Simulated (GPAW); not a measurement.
A run of GPAW 26.7.0 is set up as follows.

File run.py:

```python
from ase import Atoms
from ase.eos import EquationOfState
from ase.io import Trajectory
from ase.units import GPa
from gpaw import GPAW, PW

atoms = Atoms(['Cd', 'Cd', 'S'],
              cell=[[3.962670049, 0.0, 0.0],
                    [-1.9813350245, 3.4317729293, 0.0],
                    [0.0, 0.0, 5.809192]],
              scaled_positions=[[0.3333333333, 0.6666666667, 0.932717],
                                [0.6666666667, 0.3333333333, 0.578735],
                                [0.3333333333, 0.6666666667, 0.365705]],
              pbc=True)

traj = Trajectory('eos.traj', 'w')
volumes, energies = [], []
for x in [0.94, 0.96, 0.98, 1.0, 1.02, 1.04, 1.06]:
    a = atoms.copy()
    a.set_cell(atoms.cell * x**(1 / 3), scale_atoms=True)
    calc = GPAW(mode=PW(600),
                xc='LDA',
                kpts={'size': (6, 6, 4), 'gamma': True},
                occupations={'name': 'fermi-dirac', 'width': 0.05},
                nbands=26,
                convergence={'density': 1e-05, 'energy': 1e-05},
                maxiter=150,
                txt=f'eos-{x:.2f}.txt')
    a.calc = calc
    energies.append(a.get_potential_energy(force_consistent=True))
    volumes.append(a.get_volume())
    p = -a.get_stress()[:3].mean() / GPa
    calc.write(f'eos-{x:.2f}.gpw')
    traj.write(a)
    print(f'{x:.2f} {volumes[-1]:10.4f} A^3 {energies[-1]:14.6f} eV {p:9.3f} GPa', flush=True)

v0, e0, B = EquationOfState(volumes, energies, eos='birchmurnaghan').fit()
print(f'V0 = {v0:.4f} A^3, E0 = {e0:.6f} eV, B0 = {B / GPa:.2f} GPa')
```

Potentials or basis: the program's PAW data sets (release 1.2.1) made for this functional, pw.

Run with:

```console
$ OMP_NUM_THREADS=1 python run.py
```

Predict the equilibrium volume.

23.48 Å³/atom (rough: see the caveat).

Estimate the bulk modulus at fixed shape and positions.

60 GPa (rough).

Energy against volume, from the lowest point:
```tsv
volume (Å³/atom)	energy (meV/atom)
24.753	0.00
25.280	10.66
25.806	24.11
26.333	39.99
26.860	58.02
27.386	77.91
27.913	99.40
```

Caveat: the minimum lies near or beyond the end of the volumes run; the cell was scaled at fixed shape and fractional positions, which overstates the stiffness of a crystal with free parameters, most of all of layers and chains.

A run of the LDA equation of state behind this (3 atoms in its input) took 5.1 min of wall time on one thread of Intel Xeon at 2.7 GHz. The host was shared with other jobs, which can slow a run.
